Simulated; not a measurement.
The system is SrMg.

```
CELL_PARAMETERS angstrom
3.90000 0.00000 0.00000
0.00000 3.90000 0.00000
0.00000 0.00000 3.90000
ATOMIC_POSITIONS crystal
Sr 0.50000 0.50000 0.50000
Mg 0.00000 0.00000 0.00000
```

```yaml
Program: an electronic-structure code
Task: single point
Functional: PBEsol
Potentials_or_basis: all-electron LAPW, scalar-relativistic
Cutoff: 110 eV (chosen from the basis error)
Basis_error_allowed: 0.001 eV/atom
k_mesh: 7 × 7 × 7
Occupations: fermi-dirac, width 0.05 eV
Spin: no spin polarisation
```

On this cell: pressure 5.0 GPa; largest force zero by symmetry; band gap on the k mesh none (metal or under the smearing width).

The same run follows on a disturbed copy (atoms moved at random, drawn with an rms of 0.05 Å):

```
Sr Mg
1.0
     3.90000    0.00000    0.00000
     0.00000    3.90000    0.00000
     0.00000    0.00000    3.90000
Sr Mg
1 1
Direct
  0.49415 0.50113 0.50580
  0.99787 0.00699 0.98499
```

Problem. What changes?

Solution. The energy (extrapolated to zero smearing) moves by +5.8 meV/atom; pressure 5.1 GPa; largest force 0.270 eV/Å; band gap on the k mesh none (metal or under the smearing width).

Forces on the atoms (eV/Å):
```
Sr   0.046  0.073 -0.256
Mg  -0.046 -0.073  0.256
```

Stress tensor (GPa, compression positive):
```
 5.11  0.01 -0.02
 0.01  5.10 -0.04
-0.02 -0.04  5.01
```

Of two timed runs behind this (PBEsol single point; inputs of 2 atoms), the shorter needed 2.5 s of wall time and the longer 26 s, on one thread of AMD EPYC 7R13 (Zen 3). Launch command: `dft run input.yaml --threads 1 --pin off --max-ram 3072MiB --backend cpu --events-out ev --progress --plain --runs-dir out`. The hosts were shared with other jobs. The program was a development build.
